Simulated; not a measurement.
# TiRh3: response to strain

Aim: deform TiRh3 (zz strain of -2 %) and compute stress, forces and field gradients with LAPW, PAW and all-electron datasets made for the crystal.

Program: an electronic-structure code. Level of theory: DFT LDA, scalar-relativistic. These are calculated values, not measurements.

### Step 1. Starting point

Symmetry: Pm-3m, No. 221, cubic system. Conventional cell: a = 3.822 Å, b = 3.822 Å, c = 3.822 Å, α = 90.00°, β = 90.00°, γ = 90.00°. Ti (site symmetry m-3m) is surrounded by 12 Rh at 2.70 Å. Rh (site symmetry 4/mmm) is surrounded by 4 Ti at 2.70 Å and 8 Rh at 2.70 Å.

As a file:

```xyz
4
Lattice="3.8220 0.0000 0.0000 0.0000 3.8220 0.0000 0.0000 0.0000 3.8220" Properties=species:S:1:pos:R:3 pbc="T T T"
Ti    0.0000    0.0000    0.0000
Rh    0.0000    1.9110    1.9110
Rh    1.9110    0.0000    1.9110
Rh    1.9110    1.9110    0.0000
```

Atoms are numbered in the order of the input: Ti1, Rh2, Rh3, Rh4.

### Step 2. The deformed structure

Space group Pm-3m before, P4/mmm after.

### Step 3. Full-potential LAPW

File input.yaml:

```yaml
crystal:
  lattice:
    - [3.822, 0.0, 0.0]
    - [0.0, 3.822, 0.0]
    - [0.0, 0.0, 3.74556]
  atoms:
    - { symbol: Ti, position: [0.0, 0.0, 0.0] }
    - { symbol: Rh, position: [0.0, 0.5, 0.5] }
    - { symbol: Rh, position: [0.5, 0.0, 0.5] }
    - { symbol: Rh, position: [0.5, 0.5, 0.0] }
kpoints:
  mp_grid: { grid: [10, 10, 10] }
  band_path:
    path:
      - [0.0, 0.0, 0.0]
      - [0.0, 0.5, 0.0]
      - [0.5, 0.5, 0.0]
      - [0.0, 0.0, 0.0]
      - [0.0, 0.0, 0.5]
      - [0.0, 0.5, 0.5]
      - [0.5, 0.5, 0.5]
      - [0.0, 0.0, 0.5]
      - [0.0, 0.5, 0.0]
    npoints: 5
scf:
  occupations: { method: fermi_dirac, width: 0.03 }
hamiltonian:
  xc: lda
  pseudopotentials: { kind: all_electron, lapw: { basis_error: 0.001 } }
output:
  forces: true
  stress: true
  eigenvalues: true
```

Command:

```console
$ dft run input.yaml --threads 1 --pin off --max-ram 4096MiB --backend cpu --events-out ev --progress --plain --runs-dir out
```

Log:

```text
LAPW: plane waves up to 8.565 Å⁻¹, error target 1.0e-3 eV per atom; small_component_spin mean_spin; Ti in spheres of 1.338 Å, 12 of its electrons in bands, Dirac shells []; Rh in spheres of 1.338 Å, 27 of its electrons in bands, Dirac shells []
Engine: dft
Pseudopotentials: kind: all_electron
Pseudopotential: Ti, LAPW, valence charge 12, Koelling and Harmon's equation, gaussian nucleus
Pseudopotential: Rh, LAPW, valence charge 27, Koelling and Harmon's equation, gaussian nucleus
Functional definition: SPW92
  exchange = slater_x
  correlation = pw_c
Crystal: 4 atoms, lattice volume = 54.714 Å³
Basis set: ecut = 279.5286361583395 eV, 603 PW (Γ), exchange–correlation at level 2
Bands: 56, of which v1, the nominal top of the filled ones, is band 47 counted from 1 (46 counted from 0)
Symmetry: 16 space group operations
Space group: P4/mmm (ITA 123), of the structure as read, at distance tolerance 3.8e-5 Å
k-points: 126 of 1000
Non-local potential: Ti, projectors of the file, none
Non-local potential: Rh, projectors of the file, none
Initial density: superposition of atomic densities (chi_scale 0.1, normalization cell, long waves kept (reshape's long-wave potential 0.00 eV rms))
Initial wavefunctions: plane waves of lowest kinetic energy (no species holds an atomic orbital)
Functional: x = slater, c = lda
iter 1 solved again at ethr=4.06e-3 eV; its pass at ethr=1.00e-1 eV (dr2=3.78e0 eV) is discarded
SCF iter   1: F=—  HF=-413378.925527 eV  |F-HF|=—  |Δ(HF+E_count)|=         —  Δρ=6.33e-2  dr2=3.78e0  ethr=4.06e-3  ⟨swp⟩=2.0  Hψ=46054  notcnv=0
preconditioner: auto → Kerker (q_TF=auto, 2.980 Å⁻¹)  [metal: Δε(μ)=0.012 eV  Ē_g=6.514 eV  σ=0.030 eV  W_gap=0.10  n_scr=26 (ndim 8)  ℏωp=28.0 eV  f_vac=0.000  D(μ)=3.53/eV (n_scr^D=32)]
SCF iter   2: F=—  HF=-413380.209622 eV  |F-HF|=—  |Δ(HF+E_count)|=    1.28e0  Δρ=8.15e-2  dr2=7.85e0  ethr=4.06e-3  ⟨swp⟩=2.5  Hψ=20220  notcnv=0
SCF iter   3: F=—  HF=-413376.546589 eV  |F-HF|=—  |Δ(HF+E_count)|=    3.66e0  Δρ=2.60e-2  dr2=7.02e-1  ethr=4.06e-3  ⟨swp⟩=2.0  Hψ=20160  notcnv=0
SCF iter   4: F=—  HF=-413376.733739 eV  |F-HF|=—  |Δ(HF+E_count)|=   1.87e-1  Δρ=4.11e-2  dr2=2.19e0  ethr=7.54e-4  ⟨swp⟩=2.8  Hψ=22299  notcnv=0  recentre
iter 5 solved again at ethr=6.87e-5 eV; its pass at ethr=7.54e-4 eV (dr2=6.39e-2 eV) is discarded
SCF iter   5: F=—  HF=-413376.290898 eV  |F-HF|=—  |Δ(HF+E_count)|=   4.43e-1  Δρ=8.84e-3  dr2=6.40e-2  ethr=6.87e-5  ⟨swp⟩=2.0  Hψ=34768  notcnv=0
SCF iter   6: F=—  HF=-413376.276683 eV  |F-HF|=—  |Δ(HF+E_count)|=         —  Δρ=6.39e-3  dr2=3.76e-2  ethr=6.87e-5  ⟨swp⟩=2.0  Hψ=21229  notcnv=0
the basis was enlarged: its passes take 766.2 KiB over the memory plan, 1 of 1 planned eigensolver slots
SCF iter   7: F=—  HF=-413376.266530 eV  |F-HF|=—  |Δ(HF+E_count)|=   1.02e-2  Δρ=3.98e-3  dr2=2.11e-2  ethr=4.04e-5  ⟨swp⟩=2.0  Hψ=19949  notcnv=0
SCF iter   8: F=—  HF=-413376.263530 eV  |F-HF|=—  |Δ(HF+E_count)|=   3.00e-3  Δρ=1.41e-3  dr2=1.87e-3  ethr=2.26e-5  ⟨swp⟩=2.0  Hψ=19932  notcnv=0
SCF iter   9: F=—  HF=-413376.263660 eV  |F-HF|=—  |Δ(HF+E_count)|=   1.30e-4  Δρ=1.47e-3  dr2=2.45e-3  ethr=2.01e-6  ⟨swp⟩=2.0  Hψ=20889  notcnv=0
SCF iter  10: F=—  HF=-413376.263098 eV  |F-HF|=—  |Δ(HF+E_count)|=   5.62e-4  Δρ=5.61e-4  dr2=3.42e-4  ethr=2.01e-6  ⟨swp⟩=2.0  Hψ=20867  notcnv=0
SCF iter  11: F=—  HF=-413376.262993 eV  |F-HF|=—  |Δ(HF+E_count)|=   1.05e-4  Δρ=1.30e-4  dr2=1.62e-5  ethr=3.67e-7  ⟨swp⟩=2.0  Hψ=20888  notcnv=0
SCF iter  12: F=—  HF=-413376.262988 eV  |F-HF|=—  |Δ(HF+E_count)|=   5.59e-6  Δρ=3.22e-5  dr2=6.25e-7  ethr=1.74e-8  ⟨swp⟩=2.0  Hψ=20888  notcnv=0
SCF iter  13: F=—  HF=-413376.262988 eV  |F-HF|=—  |Δ(HF+E_count)|=   9.85e-8  Δρ=1.43e-5  dr2=2.12e-7  ethr=6.72e-10  ⟨swp⟩=2.0  Hψ=20888  notcnv=0
SCF iter  14: F=-413376.262988 eV  HF=-413376.262988 eV  |F-HF|=3.52e-8  |Δ(HF+E_count)|=   3.62e-8  Δρ=4.40e-6  dr2=2.62e-8  ethr=2.28e-10  ⟨swp⟩=2.0  Hψ=20888  notcnv=0
SCF 1 converged in 14 iterations: F = -413376.262988 eV  dr2 = 2.62e-8
NSCF: frozen V_eff on 41 k-points
SCF converged after 14 iterations
Free energy (F): -413376.262988 eV
Harris-Foulkes:  -413376.262988 eV  (|F-HF|=3.52e-8)
Internal energy: -413376.251707 eV  (E = F + TS)
E sigma→0 (E₀):  -413376.257347 eV
Entropy (-TS):   -0.011281 eV (-2.820 meV/atom)
Fermi energy:    22.493119 eV
--- Per-component energies (eV) ---
  E_band       = -8505.429459
  E_kinetic    = 429751.318773
  E_xc         = -12064.249784
  E_electrostatic = -831063.320696  (all electrons and nuclei)
  E_smearing   = -0.011281  (= −TS)
  E_closure    = 0.000000  (closes the sum)
  E_atoms      = -413339.987032  (free atoms, spherical and without spin; not in F)
  Σ components = -413376.262988   (vs F -413376.262988, Δ=0.00e0)
  Basis errors (estimates in eV, not in F): energy 1.9e-4 per atom: plane waves 1.5e-4 (7.6e-5 summed), levels above the bands 1.0e-134, relativity 4.3e-9, radial functions 4.1e-5, core shells 3.7e-7; eigenvalues (radial functions only) 1.1e-6; not estimated: angular momenta, meshes, grids; target (lapw.basis_error) 1.0e-3; muffin-tin radii Ti 1.338 Å, Rh 1.338 Å
--- Forces (eV/Å), atoms counted from 1 ---
  atom   1  Ti    -0.00000000    -0.00000000     0.00000000
  atom   2  Rh    -0.00000000     0.00000000     0.00000000
  atom   3  Rh    -0.00000000    -0.00000000    -0.00000000
  atom   4  Rh    -0.00000000    -0.00000000    -0.00000000
  max |Σ_I F_I| component: 1.76e-29 eV/Å
--- Stress (GPa, compression-positive) ---
       -6.679548      -0.000000      -0.000000
       -0.000000      -6.679548      -0.000000
       -0.000000      -0.000000      -2.728111
  P = ⅓ Tr σ = -5.3624 GPa (-53.624 kbar)
--- Band table (eV; the first three rows and the last of 126) ---
  k-point 0: bands = ["-274.1871", "-274.1871", "-274.1827", "-274.1827", "-274.1824", "-274.1824", "-274.1672", "-274.1645", "-274.1645", "-274.1643", "-274.1643", "-274.1425", "-274.1239", "-274.1239", "-274.1057", "-55.7790", "-55.6702", "-55.6511", "-33.7596", "-23.9433", "-23.9433", "-23.9402", "-23.6369", "-23.6264", "-23.6264", "-23.4295", "-23.4295", "-23.4213", "-10.3197", "-10.3197", "-10.3169", "15.0191", "16.5828", "16.9778", "16.9881", "17.2316", "17.2537", "17.2537", "20.3100", "20.3100", "20.5012", "22.1936", "22.4223", "23.3804", "23.7596", "23.9211", "23.9211", "25.2345", "25.2649", "25.8577", "25.9730", "25.9730", "26.0301", "26.0301", "26.4668", "34.7498"]
  k-point 1: bands = ["-274.1871", "-274.1871", "-274.1827", "-274.1827", "-274.1824", "-274.1824", "-274.1672", "-274.1645", "-274.1645", "-274.1643", "-274.1643", "-274.1425", "-274.1239", "-274.1239", "-274.1057", "-55.7765", "-55.6702", "-55.6536", "-33.7598", "-23.9356", "-23.9356", "-23.9283", "-23.6379", "-23.6278", "-23.6278", "-23.4360", "-23.4360", "-23.4344", "-10.3217", "-10.3208", "-10.3208", "15.1579", "16.6747", "17.0576", "17.0883", "17.2863", "17.3395", "17.3395", "20.3589", "20.3589", "20.4110", "22.2165", "22.3151", "23.2730", "23.4324", "23.4324", "23.7600", "25.0898", "25.1603", "25.3079", "25.3079", "25.8528", "26.0251", "27.1005", "27.1005", "34.6682"]
  k-point 2: bands = ["-274.1871", "-274.1871", "-274.1827", "-274.1827", "-274.1824", "-274.1824", "-274.1672", "-274.1645", "-274.1645", "-274.1643", "-274.1643", "-274.1425", "-274.1239", "-274.1239", "-274.1057", "-55.7692", "-55.6701", "-55.6608", "-33.7602", "-23.9139", "-23.9139", "-23.8936", "-23.6403", "-23.6324", "-23.6324", "-23.4723", "-23.4534", "-23.4534", "-10.3342", "-10.3236", "-10.3236", "15.5591", "16.9342", "17.2479", "17.4047", "17.4448", "17.5944", "17.5944", "20.1606", "20.4885", "20.4885", "22.0137", "22.2749", "22.4691", "22.4691", "22.9570", "23.7611", "24.3329", "24.7563", "24.7563", "24.9699", "25.2911", "25.8407", "28.4366", "28.4366", "34.4297"]
  k-point 125: bands = ["-274.1871", "-274.1871", "-274.1827", "-274.1827", "-274.1824", "-274.1824", "-274.1672", "-274.1645", "-274.1645", "-274.1643", "-274.1643", "-274.1425", "-274.1239", "-274.1239", "-274.1057", "-55.7056", "-55.7056", "-55.6871", "-33.7569", "-24.0969", "-23.9085", "-23.9085", "-23.8988", "-23.4754", "-23.4600", "-23.4427", "-23.4427", "-23.4217", "-10.3343", "-10.3322", "-10.3322", "17.0081", "17.0391", "17.0391", "17.0552", "19.4720", "19.6226", "19.6226", "20.3501", "20.3501", "20.4442", "20.7868", "21.0286", "23.3958", "23.3958", "23.4900", "23.5006", "23.6453", "23.6453", "23.6455", "25.1205", "25.1205", "25.1254", "25.3377", "25.4414", "31.5979"]
```

Wall time 4.1 min (1 thread of AMD EPYC 7R43 (Zen 3), shared host); peak memory 1.2 GiB.

Read from it: pressure -5.36 GPa; no gap.

### Step 4. PAW on the default files

File input.yaml:

```yaml
crystal:
  lattice:
    - [3.822, 0.0, 0.0]
    - [0.0, 3.822, 0.0]
    - [0.0, 0.0, 3.74556]
  atoms:
    - { symbol: Ti, position: [0.0, 0.0, 0.0] }
    - { symbol: Rh, position: [0.0, 0.5, 0.5] }
    - { symbol: Rh, position: [0.5, 0.0, 0.5] }
    - { symbol: Rh, position: [0.5, 0.5, 0.0] }
kpoints:
  mp_grid: { grid: [10, 10, 10] }
scf:
  occupations: { method: fermi_dirac, width: 0.03 }
hamiltonian:
  xc: lda
  pseudopotentials: { kind: paw }
output:
  forces: true
  stress: true
  eigenvalues: true
  efg: { contact_densities: true }
```

Command:

```console
$ dft run input.yaml --threads 1 --pin off --max-ram 4096MiB --backend cpu --events-out ev --progress --plain --runs-dir out
```

Log:

```text
Rh: output.efg is read without spin–orbit coupling, which moves field gradients at and beside such atoms by some per cent and up to a factor of two; PAW files take it under magnetization.noncollinear and magnetization.spin_orbit
Engine: dft
Pseudopotentials: kind: paw
Pseudopotential: Ti, paw, valence charge 12, recommended cutoff 420 eV (normal)
Pseudopotential: Rh, paw, valence charge 17, recommended cutoff 420 eV (normal)
Functional definition: SPW92
  exchange = slater_x
  correlation = pw_c
Crystal: 4 atoms, lattice volume = 54.714 Å³
Basis set: ecut = 420 eV, 1037 PW (Γ)
Bands: 38, of which v1, the nominal top of the filled ones, is band 32 counted from 1 (31 counted from 0)
Symmetry: 16 space group operations
Space group: P4/mmm (ITA 123), of the structure as read, at distance tolerance 3.8e-5 Å
k-points: 126 of 1000
Non-local potential: Ti, projectors of the file, l = 0: 3, l = 1: 2, l = 2: 3, l = 3: 1
Non-local potential: Rh, projectors of the file, l = 0: 3, l = 1: 2, l = 2: 2, l = 3: 1
PAW form: soft (Blöchl's): semilocal exchange-correlation on the pseudo side does not see the compensation charge
PAW frozen core: Ti, regenerated for the run's functional, and the local potential with it (the file was generated under x = pbe(κ = 0.804, μ = 0.2195149727645171), c = pbe(β = 0.06672455060314922))
PAW frozen core: Rh, regenerated for the run's functional, and the local potential with it (the file was generated under x = pbe(κ = 0.804, μ = 0.2195149727645171), c = pbe(β = 0.06672455060314922))
PAW one-centre angular grid: Ti, 590 points (default); XC on 64 Gauss nodes
PAW one-centre angular grid: Rh, 590 points (default); XC on 64 Gauss nodes
Initial density: superposition of atomic densities (neutral atoms: chi_scale 0, normalization atom), corrected by the library's trained network
Initial wavefunctions: pseudopotential atomic-orbital guess
Functional: x = slater, c = lda
SCF iter   1: F=—  HF=-21288.886350 eV  |F-HF|=—  |Δ(HF+E_count)|=         —  Δρ=1.96e-2  dr2=3.08e-1  ethr=1.77e-3  ⟨swp⟩=5.6  Hψ=15444  notcnv=0
preconditioner: auto → Kerker (q_TF=auto, 2.793 Å⁻¹)  [metal: Δε(μ)=0.013 eV  Ē_g=4.729 eV  σ=0.030 eV  W_gap=0.10  n_scr=18 (ndim 8)  ℏωp=28.0 eV  f_vac=0.000  D(μ)=3.25/eV (n_scr^D=26)]
SCF iter   2: F=—  HF=-21288.862472 eV  |F-HF|=—  |Δ(HF+E_count)|=   2.39e-2  Δρ=9.21e-3  dr2=7.16e-2  ethr=4.89e-4  ⟨swp⟩=2.0  Hψ=5988  notcnv=0  defer=38
SCF iter   3: F=—  HF=-21288.855410 eV  |F-HF|=—  |Δ(HF+E_count)|=   7.06e-3  Δρ=1.58e-3  dr2=1.82e-3  ethr=1.14e-4  ⟨swp⟩=2.0  Hψ=5754  notcnv=0  defer=147
SCF iter   4: F=—  HF=-21288.855133 eV  |F-HF|=—  |Δ(HF+E_count)|=   2.77e-4  Δρ=3.16e-4  dr2=8.93e-5  ethr=2.89e-6  ⟨swp⟩=2.4  Hψ=6212  notcnv=0  defer=147
SCF iter   5: F=—  HF=-21288.855126 eV  |F-HF|=—  |Δ(HF+E_count)|=   6.67e-6  Δρ=7.35e-5  dr2=1.15e-6  ethr=1.42e-7  ⟨swp⟩=1.9  Hψ=5187  notcnv=0  defer=147
SCF iter   6: F=-21288.855126 eV  HF=-21288.855126 eV  |F-HF|=2.68e-8  |Δ(HF+E_count)|=   1.96e-7  Δρ=1.17e-5  dr2=6.74e-8  ethr=1.59e-10  ⟨swp⟩=7.7  Hψ=20009  notcnv=0
SCF 1 converged in 6 iterations: F = -21288.855126 eV  dr2 = 6.74e-8
SCF converged after 6 iterations
Free energy (F): -21288.855126 eV
Harris-Foulkes:  -21288.855126 eV  (|F-HF|=2.68e-8)
Internal energy: -21288.843838 eV  (E = F + TS)
E sigma→0 (E₀):  -21288.849482 eV
Entropy (-TS):   -0.011288 eV (-2.822 meV/atom)
Fermi energy:    20.706042 eV
--- Per-component energies (eV) ---
  E_band       = -393.581374
  E_kinetic    = 1998.429531
  E_local      = -5511.948237  (includes V_loc(G=0)·N_el)
  E_nonlocal   = 1091.055070
  E_hartree    = 1991.437343
  E_xc         = -761.883632
  E_vxc        = -960.545269  (∫ρ·V_xc dr)
  E_paw        = -11390.155512  (= ΣΔE_a)
  E_vpaw       = -993.440248  (= ΣTr[D̂ρ^β])
  E_aug_tail   = 0.002310  (compensation charges beyond the density's cutoff)
  E_ewald      = -8707.974107
  E_core_change = 2.193397  (= ΣΔE_core)
  E_smearing   = -0.011288  (= −TS)
  E_closure    = -0.000000  (closes the sum)
  Σ components = -21288.855126   (vs F -21288.855126, Δ=0.00e0)
--- Forces (eV/Å), atoms counted from 1 ---
  atom   1  Ti     0.00000000     0.00000000     0.00000000
  atom   2  Rh     0.00000000    -0.00000000     0.00000000
  atom   3  Rh     0.00000000    -0.00000000    -0.00000000
  atom   4  Rh     0.00000000    -0.00000000    -0.00000000
  max |Σ_I F_I| component: 2.43e-28 eV/Å
--- Stress (GPa, compression-positive) ---
       -6.736059      -0.000000      -0.000000
       -0.000000      -6.736059      -0.000000
       -0.000000      -0.000000      -2.784166
  P = ⅓ Tr σ = -5.4188 GPa (-54.188 kbar)
--- PAW observables at the nuclei: V_zz in 10²¹ V/m², potentials from the cell's mean, atoms counted from 1 ---
  atom   1  Ti V_zz =    -0.047561   η = 0.0000   by run symmetry: allowed
            electrostatic potential = -2539.989986 V   contact ρ = 56425.873475 e/Å³
  atom   2  Rh V_zz =    -3.086318   η = 0.1288   by run symmetry: allowed
            electrostatic potential = -7028.360562 V   contact ρ = 786626.735799 e/Å³
  atom   3  Rh V_zz =    -3.086318   η = 0.1288   by run symmetry: allowed
            electrostatic potential = -7028.360562 V   contact ρ = 786626.735799 e/Å³
  atom   4  Rh V_zz =    -2.606179   η = 0.0000   by run symmetry: allowed
            electrostatic potential = -7028.382383 V   contact ρ = 786626.579360 e/Å³
--- Band table (eV; the first three rows and the last of 126) ---
  k-point 0: bands = ["-57.5811", "-57.4728", "-57.4537", "-35.5583", "-25.7470", "-25.7470", "-25.7439", "-25.4424", "-25.4319", "-25.4319", "-25.2347", "-25.2347", "-25.2265", "-12.1137", "-12.1137", "-12.1109", "13.2320", "14.8001", "15.1944", "15.2047", "15.4486", "15.4707", "15.4707", "18.5225", "18.5225", "18.7135", "20.4046", "20.6333", "21.5900", "21.9696", "22.1309", "22.1309", "23.4436", "23.4741", "24.0664", "24.1816", "24.1816", "24.2462"]
  k-point 1: bands = ["-57.5786", "-57.4728", "-57.4562", "-35.5585", "-25.7394", "-25.7394", "-25.7321", "-25.4433", "-25.4333", "-25.4333", "-25.2412", "-25.2412", "-25.2396", "-12.1158", "-12.1148", "-12.1148", "13.3709", "14.8920", "15.2741", "15.3050", "15.5033", "15.5565", "15.5565", "18.5715", "18.5715", "18.6237", "20.4275", "20.5263", "21.4829", "21.6438", "21.6438", "21.9700", "23.2998", "23.3696", "23.5188", "23.5188", "24.0615", "24.2404"]
  k-point 2: bands = ["-57.5713", "-57.4727", "-57.4634", "-35.5589", "-25.7178", "-25.7178", "-25.6976", "-25.4458", "-25.4379", "-25.4379", "-25.2774", "-25.2586", "-25.2586", "-12.1284", "-12.1178", "-12.1178", "13.7727", "15.1515", "15.4642", "15.6214", "15.6620", "15.8112", "15.8112", "18.3745", "18.7013", "18.7013", "20.2258", "20.4862", "20.6823", "20.6823", "21.1678", "21.9711", "22.5465", "22.9674", "22.9674", "23.1796", "23.5037", "24.0495"]
  k-point 125: bands = ["-57.5081", "-57.5081", "-57.4895", "-35.5556", "-25.8994", "-25.7130", "-25.7130", "-25.7035", "-25.2815", "-25.2644", "-25.2487", "-25.2487", "-25.2262", "-12.1284", "-12.1263", "-12.1263", "15.2239", "15.2558", "15.2558", "15.2719", "17.6853", "17.8357", "17.8357", "18.5630", "18.5630", "18.6569", "18.9987", "19.2403", "21.6055", "21.6055", "21.6996", "21.7163", "21.8597", "21.8597", "21.8599", "23.3295", "23.3295", "23.3344"]
```

It took 16 s on 1 thread of AMD EPYC 7R43 (Zen 3), shared host; peak memory 0.55 GiB.

This run gives: pressure -5.42 GPa; no gap; Vzz Ti1 -0.05 (η = 0.00), Rh2 -3.09 (η = 0.13), Rh4 -2.61 (η = 0.00) (10²¹ V/m²).

(Continued in part 2 of 2.)
